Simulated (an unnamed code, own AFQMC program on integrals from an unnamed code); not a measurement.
**AlGaH₂ (triplet): quantum Monte Carlo beside coupled cluster at scale of all distances = 1.972, cc-pVDZ**

How near does AFQMC come to the top of the ladder for AlGaH₂ (triplet)?

Computed with the unnamed code, Gaussian basis, and an in-house AFQMC program on its integrals; all values are calculated. Level: cc-pVDZ, frozen cores.

The runs, in order: PBE (unrestricted); r2SCAN (unrestricted); PBE0 (unrestricted); B3LYP (unrestricted); wB97M-V (unrestricted); B2PLYP (unrestricted); CCSD(T) on UHF; CCSDT(Q) on UHF; Phaseless AFQMC, CISD trial on UHF; Phaseless AFQMC, single-determinant trial on UHF; CCSD(T) on ROHF; CCSDT(Q) on ROHF; Phaseless AFQMC, CISD trial on ROHF; Phaseless AFQMC, single-determinant trial on ROHF.

2 further runs of the same task are left out: 2 that didn't finish.

## Step 1: What is computed

The geometry derives from a PBE0/def2-TZVP stationary point (not a proven minimum). All distances are scaled together. No spin-orbit coupling is included. The filled d shell of Ga may be among the frozen orbitals whatever the setting's name suggests; the logs give the count.

4 atoms, charge 0, spin multiplicity 3.

Atoms are counted from 1 here; the program's logs count them from 0.

No contacts short enough for the rule that draws bonds.

## Step 2: PBE (unrestricted)

File in.yaml:

```yaml
crystal:
  periodic: [false, false, false]
  atoms:
    - {symbol: Al, position_ang: [0.000000, 0.000000, 3.587063]}
    - {symbol: Ga, position_ang: [0.000000, 0.000000, -1.310997]}
    - {symbol: H, position_ang: [0.000000, 2.775105, -2.667733]}
    - {symbol: H, position_ang: [0.000000, -2.775105, -2.667733]}
basis:
  gaussian: {orbitals: cc-pVDZ}
magnetization: {spin_polarized: true, initial_magnetization: 2}
hamiltonian: {xc: {name: PBE}}
output: {orbitals: {seedname: orbitals}}
```

Launch:

```sh
$ dft run in.yaml --threads 1 --pin off --events-out ev --progress --plain --max-ram 1382MiB
```

Standard output:

```text
Functional definition: PBE
  name "PBE"
  cite "Perdew, Burke & Ernzerhof, Phys. Rev. Lett. 77, 3865 (1996) doi:10.1103/PhysRevLett.77.3865"
  parent pbe
  parameter kappa = 0.804
  parameter beta = 0.06672455060314922
  exchange = pbe_x(kappa = kappa, mu = beta*pi^2/3)
  correlation = pbe_c(beta = beta)
590 factors; integrals over basis functions are off by at most 3.7e-4 eV
mean field evaluation 1: about -58985.9065 eV, gradient 9.7e0 eV
mean field evaluation 2: about -58937.3828 eV, gradient 2.9e1 eV
mean field evaluation 4: about -58987.3653 eV, gradient 2.7e0 eV
mean field evaluation 8: about -58987.5622 eV, gradient 2.6e-1 eV
mean field evaluation 16: about -58987.5642 eV, gradient 3.5e-4 eV
mean field evaluation 32: about -58986.7697 eV, gradient 2.8e0 eV
mean field evaluation 64: about -58987.4105 eV, gradient 2.3e-1 eV
mean field evaluation 96: about -58983.2417 eV, gradient 8.9e0 eV
mean field evaluation 128: about -58987.2906 eV, gradient 8.6e-1 eV
mean field -58987.56424398 eV, -2167.7530027590 hartree, gradient 3.1e-6 eV, S^2 2.141468; 17 other end points of the search recorded, 0 dependent functions left out
reference -58987.56429098 eV, -2167.7530044863 hartree; 24, 22 occupied and 31, 33 virtual orbitals, 590 factors
Total energy: -58987.56429098 eV, -2167.7530044863 hartree
```

Run time: 25 s. Hardware: 1 thread of Arm Neoverse N1, shared host.

From the report: ⟨S²⟩ of the determinant 2.141 (pure triplet: 2.00).

## Step 3: r2SCAN (unrestricted)

in.yaml, as its differences from that of step 2:

```diff
@@ -10,3 +10,2 @@
 magnetization: {spin_polarized: true, initial_magnetization: 2}
-hamiltonian: {xc: {name: PBE}}
-output: {orbitals: {seedname: orbitals}}
+hamiltonian: {xc: {name: r2SCAN}}
```

Same command.

Standard output, cut to the lines that bear on the results:

```text
Functional definition: r2SCAN
  name "r2SCAN"
  cite "Furness, Kaplan, Ning, Perdew & Sun, J. Phys. Chem. Lett. 11, 8208 (2020) doi:10.1021/acs.jpclett.0c02405"
  cite "Furness, Kaplan, Ning, Perdew & Sun, J. Phys. Chem. Lett. 11, 9248 (2020) doi:10.1021/acs.jpclett.0c03077"
  parent r2scan
[...]
590 factors; integrals over basis functions are off by at most 3.7e-4 eV
[...]
mean field -58997.85427575 eV, -2168.1311544520 hartree, gradient 1.2e-6 eV, S^2 2.351979; 13 other end points of the search recorded, 0 dependent functions left out
reference -58997.85429406 eV, -2168.1311551249 hartree; 24, 22 occupied and 31, 33 virtual orbitals, 590 factors
Total energy: -58997.85429406 eV, -2168.1311551249 hartree
```

Run time: 91 s. Hardware: 1 thread of Arm Neoverse N1, shared host.

From the report: ⟨S²⟩ of the determinant 2.352 (pure triplet: 2.00).

## Step 4: PBE0 (unrestricted)

in.yaml, as its differences from that of step 3:

```diff
@@ -10,2 +10,3 @@
 magnetization: {spin_polarized: true, initial_magnetization: 2}
-hamiltonian: {xc: {name: r2SCAN}}
+hamiltonian: {xc: {name: PBE0}}
+output: {orbitals: {seedname: orbitals}}
```

Same command.

Standard output, cut to the lines that bear on the results:

```text
Functional definition: PBE0
  name "PBE0"
  cite "Adamo & Barone, J. Chem. Phys. 110, 6158 (1999) doi:10.1063/1.478522"
  cite "Perdew, Burke & Ernzerhof, Phys. Rev. Lett. 77, 3865 (1996) doi:10.1103/PhysRevLett.77.3865"
  parent pbe
[...]
590 factors; integrals over basis functions are off by at most 3.7e-4 eV
[...]
mean field -58989.00534374 eV, -2167.8059621985 hartree, gradient 7.6e-6 eV, S^2 2.326339; 5 other end points of the search recorded, 0 dependent functions left out
reference -58989.00537925 eV, -2167.8059635035 hartree; 24, 22 occupied and 31, 33 virtual orbitals, 590 factors
Total energy: -58989.00537925 eV, -2167.8059635035 hartree
```

It took 15 s on 1 thread of Arm Neoverse N1, shared host.

From the report: ⟨S²⟩ of the determinant 2.326 (pure triplet: 2.00).

## Step 5: B3LYP (unrestricted)

in.yaml, as its differences from that of step 4:

```diff
@@ -10,3 +10,2 @@
 magnetization: {spin_polarized: true, initial_magnetization: 2}
-hamiltonian: {xc: {name: PBE0}}
-output: {orbitals: {seedname: orbitals}}
+hamiltonian: {xc: {name: B3LYP}}
```

Same command.

Standard output, cut to the lines that bear on the results:

```text
Functional definition: B3LYP
  name "B3LYP"
  cite "Stephens, Devlin, Chabalowski & Frisch, J. Phys. Chem. 98, 11623 (1994) doi:10.1021/j100096a001"
  cite "Becke, Phys. Rev. A 38, 3098 (1988) doi:10.1103/PhysRevA.38.3098"
  cite "Lee, Yang & Parr, Phys. Rev. B 37, 785 (1988) doi:10.1103/PhysRevB.37.785"
  cite "Vosko, Wilk & Nusair, Can. J. Phys. 58, 1200 (1980) doi:10.1139/p80-159"
[...]
590 factors; integrals over basis functions are off by at most 3.7e-4 eV
[...]
mean field -59001.52540368 eV, -2168.2660659149 hartree, gradient 2.7e-6 eV, S^2 2.228594; 13 other end points of the search recorded, 0 dependent functions left out
reference -59001.52569330 eV, -2168.2660765584 hartree; 24, 22 occupied and 31, 33 virtual orbitals, 590 factors
Total energy: -59001.52569330 eV, -2168.2660765584 hartree
```

Wall time 26 s (1 thread of Arm Neoverse N1, shared host).

From the report: ⟨S²⟩ of the determinant 2.229 (pure triplet: 2.00).

## Step 6: wB97M-V (unrestricted)

in.yaml, as its differences from that of step 5:

```diff
@@ -10,2 +10,3 @@
 magnetization: {spin_polarized: true, initial_magnetization: 2}
-hamiltonian: {xc: {name: B3LYP}}
+hamiltonian: {xc: {name: wB97M-V}}
+output: {orbitals: {seedname: orbitals}}
```

Same command.

Standard output, cut to the lines that bear on the results:

```text
Functional definition: wB97M-V
  name "wB97M-V"
  cite "Mardirossian & Head-Gordon, J. Chem. Phys. 144, 214110 (2016) doi:10.1063/1.4952647"
  cite "Becke, J. Chem. Phys. 107, 8554 (1997) doi:10.1063/1.475007"
  cite "Vydrov & Van Voorhis, J. Chem. Phys. 133, 244103 (2010) doi:10.1063/1.3521275"
  # Of w^i u^j: cxij and so on, Table III.
[...]
  gx(w, u) = 1 - cx + cx01*u + cx10*w
  gss(w, u) = css00 + css04*u^4 + css10*w + css20*w^2 + css43*w^4*u^3
  gos(w, u) = cos00 + cos10*w + (cos20 + cos21*u)*w^2 + (cos60 + cos61*u)*w^6
[...]
      + integral(e_c_pw_mod_opposite_spin*gos(b97_w_opposite, b97_u_opposite)) + vv10(b, c)
590 factors; integrals over basis functions are off by at most 3.7e-4 eV
188 factors; integrals over basis functions are off by at most 3.7e-5 eV
[...]
mean field -58995.33715234 eV, -2168.0386518726 hartree, gradient 3.9e-6 eV, S^2 2.383691; 5 other end points of the search recorded, 0 dependent functions left out
reference -58995.33720182 eV, -2168.0386536909 hartree; 24, 22 occupied and 31, 33 virtual orbitals, 590 factors
Total energy: -58995.33720182 eV, -2168.0386536909 hartree
```

Wall time 84 s (1 thread of Arm Neoverse N1, shared host); peak memory 0.28 GiB.

From the report: ⟨S²⟩ of the determinant 2.384 (pure triplet: 2.00).

## Step 7: B2PLYP (unrestricted)

in.yaml, as its differences from that of step 6:

```diff
@@ -10,3 +10,3 @@
 magnetization: {spin_polarized: true, initial_magnetization: 2}
-hamiltonian: {xc: {name: wB97M-V}}
-output: {orbitals: {seedname: orbitals}}
+hamiltonian: {xc: {name: B2PLYP}}
+correlation: {electrons: outside_noble_gas}
```

Launched as before.

Standard output, cut to the lines that bear on the results:

```text
Functional definition: B2PLYP
  name "B2PLYP"
  cite "Grimme, J. Chem. Phys. 124, 034108 (2006) doi:10.1063/1.2148954"
  cite "Becke, Phys. Rev. A 38, 3098 (1988) doi:10.1103/PhysRevA.38.3098"
  cite "Lee, Yang & Parr, Phys. Rev. B 37, 785 (1988) doi:10.1103/PhysRevB.37.785"
[...]
590 factors; integrals over basis functions are off by at most 3.7e-4 eV
[...]
mean field -58983.76948134 eV, -2167.6135478043 hartree, gradient 5.1e-6 eV, S^2 2.471680; 12 other end points of the search recorded, 0 dependent functions left out
19 core orbitals not correlated: weight in the atoms' cores, before any rotation towards them, 1.000 or more for the frozen orbitals, at most 0.000 for the correlated occupied ones
reference -58983.76966683 eV, -2167.6135546211 hartree; 5, 3 occupied and 31, 33 virtual orbitals, 590 factors
second order -2.62599562 eV of doubles, -0.00000000 eV of singles
Total energy: -58984.47868565 eV, -2167.6396105820 hartree
```

Wall time 40 s (1 thread of Arm Neoverse N1, shared host).

From the report: ⟨S²⟩ of the determinant 2.472 (pure triplet: 2.00).

## Step 8: CCSD(T) on UHF

in.yaml, as its differences from that of step 7:

```diff
@@ -10,3 +10,2 @@
 magnetization: {spin_polarized: true, initial_magnetization: 2}
-hamiltonian: {xc: {name: B2PLYP}}
-correlation: {electrons: outside_noble_gas}
+correlation: {method: ccsd_t, electrons: outside_noble_gas, hamiltonian_folder: ham}
```

The command is unchanged.

Standard output, cut to the lines that bear on the results:

```text
Functional definition: HF
  name "HF"
  cite "Fock, Z. Phys. 61, 126 (1930) doi:10.1007/BF01340294"
  parent pbe
[...]
590 factors; integrals over basis functions are off by at most 3.7e-4 eV
[...]
mean field -58941.93612712 eV, -2166.0762003925 hartree, gradient 5.5e-6 eV, S^2 2.751009; 45 other end points of the search recorded, 0 dependent functions left out
determinant -58941.93612712 eV, -2166.0762003925 hartree, with singles and doubles -58944.78956301 eV, -2166.1810622273 hartree
determinant -58941.88059328 eV, -2166.0741595613 hartree, with singles and doubles -58944.71622669 eV, -2166.1783671671 hartree
determinant -58941.86289895 eV, -2166.0735093069 hartree, with singles and doubles -58944.70139674 eV, -2166.1778221765 hartree
determinant -58941.78217821 eV, -2166.0705428744 hartree, with singles and doubles -58944.51043417 eV, -2166.1708044316 hartree
[...]
determinant -58941.66866141 eV, -2166.0663712088 hartree, with singles and doubles -58944.36980000 eV, -2166.1656362210 hartree
determinant -58941.59811382 eV, -2166.0637786329 hartree, with singles and doubles -58944.37441454 eV, -2166.1658058022 hartree
determinant -58940.24586262 eV, -2166.0140843177 hartree, with singles and doubles -58943.92573040 eV, -2166.1493169644 hartree
19 core orbitals not correlated: weight in the atoms' cores, before any rotation towards them, 1.000 or more for the frozen orbitals, at most 0.000 for the correlated occupied ones
reference -58941.93612712 eV, -2166.0762003925 hartree; 5, 3 occupied and 31, 33 virtual orbitals, 590 factors
second order -1.78307865 eV of doubles, -0.00000000 eV of singles
cycle   1  -2.92505584 eV  change    3.0e-6 eV  update   4.8e-6
[...]
cycle   5  -2.92503187 eV  change    3.8e-6 eV  update   1.2e-6
perturbative correction -0.08879521 eV, -0.0032631637 hartree
Total energy: -58944.94995420 eV, -2166.1869564947 hartree
```

It took 89 s on 1 thread of Arm Neoverse N1, shared host.

From the report: ⟨S²⟩ of the determinant 2.751 (pure triplet: 2.00); correlation -3.0138 eV; T1 0.067; largest double amplitude 0.18. The determinant is far from a pure spin state, so its energy mixes those of several spin states (harmless only where they are near-degenerate, as at dissociation).

This run also writes the integrals to the folder ham.

## Step 9: CCSDT(Q) on UHF

in.yaml, as its differences from that of step 8:

```diff
@@ -10,2 +10,2 @@
 magnetization: {spin_polarized: true, initial_magnetization: 2}
-correlation: {method: ccsd_t, electrons: outside_noble_gas, hamiltonian_folder: ham}
+correlation: {method: ccsdt_q, electrons: outside_noble_gas}
```

Launched as before.

Standard output, cut to the lines that bear on the results:

```text
Functional definition: HF
  name "HF"
  cite "Fock, Z. Phys. 61, 126 (1930) doi:10.1007/BF01340294"
  parent pbe
[...]
1013 factors; integrals over basis functions are off by at most 1.9e-7 eV
[...]
mean field -58941.93614023 eV, -2166.0762008744 hartree, gradient 6.4e-6 eV, S^2 2.751009; 45 other end points of the search recorded, 0 dependent functions left out
determinant -58941.93614023 eV, -2166.0762008744 hartree, with singles and doubles -58944.78958320 eV, -2166.1810629692 hartree
determinant -58941.88060809 eV, -2166.0741601057 hartree, with singles and doubles -58944.71625069 eV, -2166.1783680493 hartree
determinant -58941.86291344 eV, -2166.0735098393 hartree, with singles and doubles -58944.70142129 eV, -2166.1778230786 hartree
determinant -58941.78225001 eV, -2166.0705455129 hartree, with singles and doubles -58944.51048282 eV, -2166.1708062195 hartree
[...]
determinant -58941.66867639 eV, -2166.0663717595 hartree, with singles and doubles -58944.36982786 eV, -2166.1656372451 hartree
determinant -58941.59812728 eV, -2166.0637791276 hartree, with singles and doubles -58944.37444699 eV, -2166.1658069949 hartree
determinant -58940.24591002 eV, -2166.0140860595 hartree, with singles and doubles -58943.92579922 eV, -2166.1493194934 hartree
19 core orbitals not correlated: weight in the atoms' cores, before any rotation towards them, 1.000 or more for the frozen orbitals, at most 0.000 for the correlated occupied ones
reference -58941.93614023 eV, -2166.0762008744 hartree; 5, 3 occupied and 31, 33 virtual orbitals, 1013 factors
second order -1.78309896 eV of doubles, -0.00000000 eV of singles
cycle   1  -2.34631334 eV  change   -5.6e-1 eV  update   9.3e-2
[...]
cycle   2  -3.09066865 eV  change    8.2e-8 eV  update   2.7e-7
perturbative correction -0.00591641 eV, -0.0002174240 hartree
Total energy: -58945.03272529 eV, -2166.1899982764 hartree
```

It took 2.9 min on 1 thread of Arm Neoverse N1, shared host.

From the report: ⟨S²⟩ of the determinant 2.751 (pure triplet: 2.00); correlation -3.0966 eV; T1 0.086; largest double amplitude 0.24. The determinant is far from a pure spin state, so its energy mixes those of several spin states (harmless only where they are near-degenerate, as at dissociation).

## Step 10: Phaseless AFQMC, CISD trial on UHF

It reads the integrals that the CCSD(T) run on this determinant wrote.

Launch:

```sh
$ afqmc ham --method phaseless --trial cisd --walkers 60 --populations 1 --least-time 40 --time-step 0.005 --steps-per-block 50 --equilibration-blocks 40 --max-blocks 300 --target-error 0.00068 --factor-cut 1e-05 --start spin_pure --seed 5733 --release-times 0.24,0.51,0.99,1.62,2.4 --release-step 0.03 --release-every 4 --taylor-order 6
```

Standard output:

```text
orbitals 36  electrons 5 3  factors 218 of 590
reference energy -2166.07620039 Eh
CCSD correlation -0.10749273 Eh in 23 cycles, weight of the determinant in the CISD state 0.7392
energy of the start -2166.166281 Eh
 block  time / (1/Eh)  mean weight  energy / Eh
     1     0.250  0.9998  -2166.169146
     2     0.500  1.0006  -2166.171790
     3     0.750  0.9986  -2166.174823
     4     1.000  0.9998  -2166.177149
     5     1.250  1.0005  -2166.179112
     6     1.500  0.9999  -2166.179120
     7     1.750  0.9996  -2166.180880
     8     2.000  0.9999  -2166.182335
     9     2.250  1.0003  -2166.182526
    10     2.500  0.9999  -2166.180635
    11     2.750  1.0002  -2166.183369
    16     4.000  0.9993  -2166.182171
    21     5.250  1.0004  -2166.189063
    26     6.500  1.0008  -2166.187407
    31     7.750  1.0004  -2166.188518
    36     9.000  1.0017  -2166.187746
    41    10.250  0.9995  -2166.187167
    46    11.500  0.9983  -2166.189501
    51    12.750  1.0006  -2166.189485
    56    14.000  1.0008  -2166.185843
    61    15.250  0.9995  -2166.188004
    66    16.500  0.9986  -2166.186540
    71    17.750  0.9995  -2166.187006
    76    19.000  1.0000  -2166.186281
    81    20.250  0.9996  -2166.187660
    86    21.500  0.9986  -2166.184356
    91    22.750  1.0011  -2166.191357
    96    24.000  0.9969  -2166.188514
   101    25.250  1.0003  -2166.185650
   106    26.500  0.9994  -2166.187657
   111    27.750  1.0016  -2166.185418
   116    29.000  1.0000  -2166.186102
   121    30.250  1.0012  -2166.185209
   126    31.500  1.0012  -2166.196141
   131    32.750  1.0005  -2166.184405
   136    34.000  0.9985  -2166.185227
   141    35.250  0.9999  -2166.192231
   146    36.500  1.0026  -2166.190285
   151    37.750  1.0007  -2166.185988
   156    39.000  1.0013  -2166.188231
   161    40.250  1.0009  -2166.184620
   166    41.500  0.9977  -2166.181872
   171    42.750  0.9999  -2166.189347
   176    44.000  1.0004  -2166.187347
   181    45.250  1.0003  -2166.185523
   186    46.500  0.9992  -2166.186132
   191    47.750  0.9996  -2166.182571
   196    49.000  0.9989  -2166.183038
blocks merged  error / Eh  count
     1  0.000237  160
     2  0.000313  80
     4  0.000375  40
     8  0.000492  20
    16  0.000471  10
released: time / (1/Eh)  energy / Eh  error  mean overlap
  0.24  -2166.187347  0.000507  0.9959
  0.51  -2166.187514  0.000492  0.9906
  0.99  -2166.187889  0.000461  1.0101
  1.62  -2166.188904  0.000658  1.0053
  2.40  -2166.188806  0.000908  1.0167
energy -2166.187019 +/- 0.000492 Eh
```

Energy -58944.9517 ± 0.0134 eV. The run doesn't count as converged. Caveats: constraint bias not in the error; error not settled.

## Step 11: Phaseless AFQMC, single-determinant trial on UHF

It reads the integrals that the CCSD(T) run on this determinant wrote.

Launch:

```sh
$ afqmc ham --method phaseless --trial hf --walkers 120 --populations 1 --least-time 40 --time-step 0.005 --steps-per-block 20 --equilibration-blocks 160 --max-blocks 600 --target-error 0.00204 --factor-cut 1e-05 --start spin_pure --seed 1643 --taylor-order 6
```

Standard output:

```text
orbitals 36  electrons 5 3  factors 218 of 590
reference energy -2166.07620039 Eh
CCSD correlation -0.10749273 Eh in 23 cycles, weight of the determinant in the CISD state 0.7392
energy of the start -2166.082321 Eh
 block  time / (1/Eh)  mean weight  energy / Eh
     1     0.100  0.9997  -2166.091983
     2     0.200  1.0003  -2166.100876
     3     0.300  1.0005  -2166.108490
     4     0.400  1.0006  -2166.115203
     5     0.500  1.0001  -2166.119898
     6     0.600  0.9994  -2166.127439
     7     0.700  1.0003  -2166.130324
     8     0.800  0.9999  -2166.135137
     9     0.900  0.9989  -2166.138546
    10     1.000  1.0002  -2166.143796
    15     1.500  1.0005  -2166.158658
    29     2.900  1.0000  -2166.173436
    43     4.300  0.9992  -2166.196010
    57     5.700  0.9987  -2166.186654
    71     7.100  1.0007  -2166.180542
    85     8.500  0.9994  -2166.179526
    99     9.900  1.0003  -2166.173355
   113    11.300  1.0004  -2166.170514
   127    12.700  0.9995  -2166.176712
   141    14.100  1.0007  -2166.174383
   155    15.500  1.0008  -2166.177081
   169    16.900  0.9964  -2166.181912
   183    18.300  0.9998  -2166.177467
   197    19.700  0.9987  -2166.178317
   211    21.100  1.0001  -2166.186179
   225    22.500  0.9993  -2166.191675
   239    23.900  1.0001  -2166.195914
   253    25.300  1.0025  -2166.189440
   267    26.700  0.9995  -2166.190543
   281    28.100  1.0004  -2166.179242
   295    29.500  0.9973  -2166.191700
   309    30.900  0.9988  -2166.183324
   323    32.300  1.0003  -2166.182097
   337    33.700  0.9992  -2166.184634
   351    35.100  0.9997  -2166.192372
   365    36.500  1.0008  -2166.212561
   379    37.900  1.0003  -2166.194833
   393    39.300  1.0002  -2166.203883
   407    40.700  1.0003  -2166.200457
   421    42.100  1.0000  -2166.197397
   435    43.500  1.0000  -2166.190861
   449    44.900  1.0003  -2166.190258
   463    46.300  1.0008  -2166.181786
   477    47.700  0.9996  -2166.186618
   491    49.100  1.0009  -2166.192152
   505    50.500  0.9999  -2166.185238
   519    51.900  1.0005  -2166.186293
   533    53.300  0.9999  -2166.176545
   547    54.700  1.0014  -2166.183558
blocks merged  error / Eh  count
     1  0.000477  400
     2  0.000633  200
     4  0.000853  100
     8  0.001131  50
    16  0.001479  25
    32  0.001820  12
energy -2166.187838 +/- 0.001479 Eh
```

Energy -58944.9739 ± 0.0402 eV. The run doesn't count as converged. Caveats: constraint bias not in the error; error not settled. The error still grows with block length (0.0308 to 0.0495 eV), so the bar may be too small.

(Part 1 of 2 ends here.)
